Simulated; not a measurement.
# C₃H₇NOSi: single points with varied inputs, part 2 of 2

Gaussian basis; the settings change from run to run. Earlier steps stand in the parts before.

### Step 6. wPBEh/def2-mTZVP

Set apart from the defaults: atoms shaken by 0.15 Å.

in.yaml reads:

```yaml
crystal:
  periodic: [false, false, false]
  atoms:
    - {symbol: C, position_ang: [-0.689872, -1.715491, 0.350858]}
    - {symbol: Si, position_ang: [0.637520, -1.051383, -0.012569]}
    - {symbol: C, position_ang: [0.505390, 0.958469, 0.474731]}
    - {symbol: N, position_ang: [-0.549734, 1.465868, -0.138168]}
    - {symbol: C, position_ang: [0.054542, 2.051963, -0.810340]}
    - {symbol: O, position_ang: [1.339807, 2.041217, 0.063838]}
    - {symbol: H, position_ang: [-0.809467, -2.759964, -0.374664]}
    - {symbol: H, position_ang: [-1.500852, -1.343718, -0.094552]}
    - {symbol: H, position_ang: [-0.995441, -1.947601, 1.346845]}
    - {symbol: H, position_ang: [0.970384, -0.779555, -1.563437]}
    - {symbol: H, position_ang: [1.848710, -1.587819, 0.629954]}
    - {symbol: H, position_ang: [0.222865, 0.853916, 1.600477]}
    - {symbol: H, position_ang: [0.051720, 3.119266, -1.420462]}
basis:
  gaussian: {orbitals: def2-mTZVP}
hamiltonian: {xc: {name: wPBEh}}
output: {forces: true}
```

Launch:

```
$ dft run in.yaml --threads 4 --pin off --events-out ev --progress --plain --max-ram 10444MiB
```

The program printed (excerpt; [...] marks lines left out):

```text
Functional definition: wPBEh
  name "wPBEh"
  cite "Heyd, Scuseria & Ernzerhof, J. Chem. Phys. 118, 8207 (2003) doi:10.1063/1.1564060"
  cite "Krukau, Vydrov, Izmaylov & Scuseria, J. Chem. Phys. 125, 224106 (2006) doi:10.1063/1.2404663"
  cite "Heyd & Scuseria, J. Chem. Phys. 120, 7274 (2004) doi:10.1063/1.1668634"
  cite "Ernzerhof & Perdew, J. Chem. Phys. 109, 3313 (1998) doi:10.1063/1.476928"
  cite "Perdew, Burke & Ernzerhof, Phys. Rev. Lett. 77, 3865 (1996) doi:10.1103/PhysRevLett.77.3865"
  parent pbe
[...]
1325 factors; integrals over basis functions are off by at most 1.0e-3 eV
147 factors; integrals over basis functions are off by at most 3.2e-7 eV
[...]
mean field -14623.29397356 eV, -537.3961415036 hartree, gradient 2.8e-5 eV, S^2 0.000000; 0 other end points of the search recorded, 0 dependent functions left out
[...]
Atom 3 at    -0.549734     1.465868    -0.138168 Å, force   -17.934357   -12.815450     8.909477 eV/Å
Atom 4 at     0.054542     2.051963    -0.810340 Å, force    14.263240    19.027427   -12.790656 eV/Å
Atom 5 at     1.339807     2.041217     0.063838 Å, force     0.584677    -1.384311    -1.975827 eV/Å
Atom 6 at    -0.809467    -2.759964    -0.374664 Å, force     0.817080     2.084404     2.435802 eV/Å
Atom 7 at    -1.500852    -1.343718    -0.094552 Å, force    -3.352048     2.517801    -1.517185 eV/Å
Atom 8 at    -0.995441    -1.947601     1.346845 Å, force     0.082421    -0.435701     0.716767 eV/Å
Atom 9 at     0.970384    -0.779555    -1.563437 Å, force    -0.478743    -0.707643     1.350051 eV/Å
Atom 10 at     1.848710    -1.587819     0.629954 Å, force     0.196376    -0.198158     0.130356 eV/Å
Atom 11 at     0.222865     0.853916     1.600477 Å, force     1.164735     0.733293    -1.061423 eV/Å
Atom 12 at     0.051720     3.119266    -1.420462 Å, force    -0.537641    -3.177843     0.784004 eV/Å
Dipole moment:    -0.472350    -0.536373    -0.000413 e Å
```

Wall time 9 s (4 threads, shared host); peak memory 0.37 GiB.

Largest force 27.002 eV/Å, dipole 3.43 D.

### Step 7. RPA/aug-cc-pVDZ

in.yaml reads:

```yaml
crystal:
  periodic: [false, false, false]
  atoms:
    - {symbol: C, position_ang: [-0.927828, -1.872815, 0.279749]}
    - {symbol: Si, position_ang: [0.585806, -0.844160, -0.074964]}
    - {symbol: C, position_ang: [0.257322, 0.939885, 0.486665]}
    - {symbol: N, position_ang: [-0.759024, 1.627150, -0.312329]}
    - {symbol: C, position_ang: [0.217346, 2.360397, -0.695577]}
    - {symbol: O, position_ang: [1.282205, 1.879290, -0.016852]}
    - {symbol: H, position_ang: [-0.797167, -2.893946, -0.085312]}
    - {symbol: H, position_ang: [-1.798965, -1.437711, -0.214600]}
    - {symbol: H, position_ang: [-1.129535, -1.921520, 1.352240]}
    - {symbol: H, position_ang: [0.889091, -0.774570, -1.526890]}
    - {symbol: H, position_ang: [1.775701, -1.354159, 0.659108]}
    - {symbol: H, position_ang: [0.131334, 1.075592, 1.564429]}
    - {symbol: H, position_ang: [0.294216, 3.181668, -1.400970]}
basis:
  gaussian: {orbitals: aug-cc-pVDZ}
hamiltonian: {xc: {name: HSE06}}
correlation: {method: rpa}
```

The command is unchanged.

The program printed (excerpt; [...] marks lines left out):

```text
Functional definition: HSE06
  name "HSE06"
  cite "Heyd, Scuseria & Ernzerhof, J. Chem. Phys. 118, 8207 (2003) doi:10.1063/1.1564060"
  cite "Krukau, Vydrov, Izmaylov & Scuseria, J. Chem. Phys. 125, 224106 (2006) doi:10.1063/1.2404663"
  cite "Heyd & Scuseria, J. Chem. Phys. 120, 7274 (2004) doi:10.1063/1.1668634"
  cite "Ernzerhof & Perdew, J. Chem. Phys. 109, 3313 (1998) doi:10.1063/1.476928"
  cite "Perdew, Burke & Ernzerhof, Phys. Rev. Lett. 77, 3865 (1996) doi:10.1103/PhysRevLett.77.3865"
  parent pbe
[...]
  # The whole range is PBE's own exchange, as in plane waves. The composition of these papers is wPBEh.
[...]
2030 factors; integrals over basis functions are off by at most 1.2e-3 eV
260 factors; integrals over basis functions are off by at most 3.3e-7 eV
[...]
mean field -14627.51158012 eV, -537.5511356859 hartree, gradient 6.1e-6 eV, S^2 0.000000; 0 other end points of the search recorded, 0 dependent functions left out
10 core orbitals not correlated: weight in the atoms' cores, before any rotation towards them, 1.000 or more for the frozen orbitals, at most 0.000 for the correlated occupied ones
reference -14581.59589913 eV, -535.8637655323 hartree; 17, 17 occupied and 178, 178 virtual orbitals, 2030 factors
Total energy: -14617.69237516 eV, -537.1902865593 hartree
```

Run time: 18 s. Hardware: 4 threads, shared host; peak memory 0.77 GiB.

### Step 8. SVWN5/6-31G*

This run has relativity set to scalar.

Changes to in.yaml since step 7:

```diff
@@ -17,4 +17,4 @@
 basis:
-  gaussian: {orbitals: aug-cc-pVDZ}
-hamiltonian: {xc: {name: HSE06}}
-correlation: {method: rpa}
+  gaussian: {orbitals: "6-31G*"}
+hamiltonian: {xc: {name: SVWN5}, pseudopotentials: {relativity: scalar}}
+output: {forces: true}
```

Same command.

The program printed (excerpt; [...] marks lines left out):

```text
Functional definition: SVWN5
  name "SVWN5"
  cite "Dirac, Proc. Camb. Phil. Soc. 26, 376 (1930) doi:10.1017/S0305004100016108"
  cite "Slater, Phys. Rev. 81, 385 (1951) doi:10.1103/PhysRev.81.385"
  cite "Vosko, Wilk & Nusair, Can. J. Phys. 58, 1200 (1980) doi:10.1139/p80-159"
[...]
1322 factors; their error is unknown
[...]
mean field -14567.77873109 eV, -535.3559939723 hartree, gradient 5.5e-5 eV, S^2 0.000000; 0 other end points of the search recorded, 0 dependent functions left out
[...]
reference -14567.77875918 eV, -535.3559950049 hartree; 27, 27 occupied and 81, 81 virtual orbitals, 1322 factors
Total energy: -14567.77875918 eV, -535.3559950049 hartree
Relativity: scalar
Atom 0 at    -0.927828    -1.872815     0.279749 Å, force     0.336597     0.210806    -0.061465 eV/Å
Atom 1 at     0.585806    -0.844160    -0.074964 Å, force    -0.303599     0.169373     0.120548 eV/Å
[...]
Atom 3 at    -0.759024     1.627150    -0.312329 Å, force    -0.710325    -0.622772     0.267255 eV/Å
Atom 4 at     0.217346     2.360397    -0.695577 Å, force     0.329300     0.053731    -0.001016 eV/Å
Atom 5 at     1.282205     1.879290    -0.016852 Å, force     0.443053    -0.104528     0.158904 eV/Å
Atom 6 at    -0.797167    -2.893946    -0.085312 Å, force     0.049571    -0.368846    -0.134905 eV/Å
Atom 7 at    -1.798965    -1.437711    -0.214600 Å, force    -0.309492     0.178673    -0.184531 eV/Å
Atom 8 at    -1.129535    -1.921520     1.352240 Å, force    -0.072974    -0.015246     0.386582 eV/Å
Atom 9 at     0.889091    -0.774570    -1.526890 Å, force     0.055490     0.046536    -0.244853 eV/Å
Atom 10 at     1.775701    -1.354159     0.659108 Å, force     0.215776    -0.076790     0.117229 eV/Å
Atom 11 at     0.131334     1.075592     1.564429 Å, force    -0.037966     0.050704     0.437159 eV/Å
Atom 12 at     0.294216     3.181668    -1.400970 Å, force     0.063448     0.370494    -0.303559 eV/Å
Dipole moment:     0.029104    -0.161409     0.098392 e Å
```

Run time: 2.8 s. Hardware: 4 threads, shared host.

Largest force 0.982 eV/Å, dipole 0.92 D.

### Step 9. wB97M-V/ANO-RCC-VTZP

Changes to in.yaml since step 8:

```diff
@@ -17,4 +17,3 @@
 basis:
-  gaussian: {orbitals: "6-31G*"}
-hamiltonian: {xc: {name: SVWN5}, pseudopotentials: {relativity: scalar}}
-output: {forces: true}
+  gaussian: {orbitals: ANO-RCC-VTZP}
+hamiltonian: {xc: {name: wB97M-V}}
```

Launched as before.

The program printed (excerpt; [...] marks lines left out):

```text
Functional definition: wB97M-V
  name "wB97M-V"
  cite "Mardirossian & Head-Gordon, J. Chem. Phys. 144, 214110 (2016) doi:10.1063/1.4952647"
  cite "Becke, J. Chem. Phys. 107, 8554 (1997) doi:10.1063/1.475007"
  cite "Vydrov & Van Voorhis, J. Chem. Phys. 133, 244103 (2010) doi:10.1063/1.3521275"
  # Of w^i u^j: cxij and so on, Table III.
[...]
  gx(w, u) = 1 - cx + cx01*u + cx10*w
  gss(w, u) = css00 + css04*u^4 + css10*w + css20*w^2 + css43*w^4*u^3
  gos(w, u) = cos00 + cos10*w + (cos20 + cos21*u)*w^2 + (cos60 + cos61*u)*w^6
[...]
      + integral(e_c_pw_mod_opposite_spin*gos(b97_w_opposite, b97_u_opposite)) + vv10(b, c)
1824 factors; their error is unknown
513 factors; integrals over basis functions are off by at most 7.1e-6 eV
[...]
mean field -14658.19870940 eV, -538.6788668866 hartree, gradient 4.1e-5 eV, S^2 0.000000; 0 other end points of the search recorded, 0 dependent functions left out
reference -14658.19879991 eV, -538.6788702129 hartree; 27, 27 occupied and 255, 255 virtual orbitals, 1824 factors
Total energy: -14658.19879991 eV, -538.6788702129 hartree
Relativity: scalar
```

Wall time 41 s (4 threads, shared host); peak memory 1.2 GiB.

### Step 10. revPBE0/STO-3G

Changes to in.yaml since step 9:

```diff
@@ -17,3 +17,3 @@
 basis:
-  gaussian: {orbitals: ANO-RCC-VTZP}
-hamiltonian: {xc: {name: wB97M-V}}
+  gaussian: {orbitals: STO-3G}
+hamiltonian: {xc: {name: revPBE0}}
```

Launched as before.

The program printed:

```text
Functional definition: revPBE0
  name "revPBE0"
  cite "Zhang & Yang, Phys. Rev. Lett. 80, 890 (1998) doi:10.1103/PhysRevLett.80.890"
  cite "Adamo & Barone, J. Chem. Phys. 110, 6158 (1999) doi:10.1063/1.478522"
  cite "Perdew, Burke & Ernzerhof, Phys. Rev. Lett. 77, 3865 (1996) doi:10.1103/PhysRevLett.77.3865"
  parameter a = 0.25
  parameter kappa = 1.245
  parameter beta = 0.06672455060314922
  exchange = (1 - a)*pbe_x(kappa = kappa, mu = beta*pi^2/3) + a*exact_x
  correlation = pbe_c(beta = beta)
555 factors; integrals over basis functions are off by at most 3.2e-5 eV
mean field evaluation 1: about -14454.7161 eV, gradient 3.3e1 eV
mean field evaluation 2: about -14451.3463 eV, gradient 4.9e1 eV
mean field evaluation 4: about -14457.9176 eV, gradient 2.4e0 eV
mean field evaluation 8: about -14457.8962 eV, gradient 5.1e-2 eV
mean field -14457.89620353 eV, -531.3178855655 hartree, gradient 3.1e-5 eV, S^2 0.000000; 0 other end points of the search recorded, 0 dependent functions left out
reference -14457.89622697 eV, -531.3178864272 hartree; 27, 27 occupied and 14, 14 virtual orbitals, 555 factors
Total energy: -14457.89622697 eV, -531.3178864272 hartree
```

It took 1.3 s on 4 threads, shared host.

### Step 11. All runs side by side

```tsv
level	charge	multiplicity	geometry	functions	energy (eV)	time
rPW86-PBE/6-31G*	0	1	relaxed	108	-14659.890	6.5 s
BHLYP/aug-cc-pVTZ	0	1	relaxed	441	-14637.455	21 s
SVWN5/aug-pcseg-2	0	1	relaxed	441	-14553.723	14 s
RPBE/def2-mTZVPP	0	3	shaken	167	-14635.588	18 s
wPBEh/def2-mTZVP	0	1	shaken	143	-14623.294	9 s
RPA/aug-cc-pVDZ	0	1	relaxed	205	-14617.692	18 s
SVWN5/6-31G*	0	1	relaxed	108	-14567.779	2.8 s
wB97M-V/ANO-RCC-VTZP	0	1	relaxed	282	-14658.199	41 s
revPBE0/STO-3G	0	1	relaxed	41	-14457.896	1.3 s
```

### Step 12. Results

The summary covers parts 1 to 2.

| quantity | value |
| --- | --- |
| runs | 9 |
| quickest | revPBE0/STO-3G, 1.3 s |
| slowest | wB97M-V/ANO-RCC-VTZP, 41 s |
| spread of total energies, same state and geometry | 202.0 eV |
| dipole, same state and geometry | 0.75 to 0.96 D |

Run time spans a factor of 32, from revPBE0/STO-3G to wB97M-V/ANO-RCC-VTZP. The jobs differ in tasks and options as well as level. The totals spread over 202 eV; they can't be compared across methods or bases. Some of these runs are scalar-relativistic and others not, which shifts the totals of all-electron atoms past neon by eV; core potentials, where a basis has them, take the core out of the total altogether. At the PBE0-D4/def2-TZVP geometry and in the same state, runs without warnings or point charges leave forces up to 1.77 eV/Å (rPW86-PBE/6-31G*), against 27.0 eV/Å where the atoms were moved. At that geometry and state the dipole changes by 29 % between the lowest and highest value.
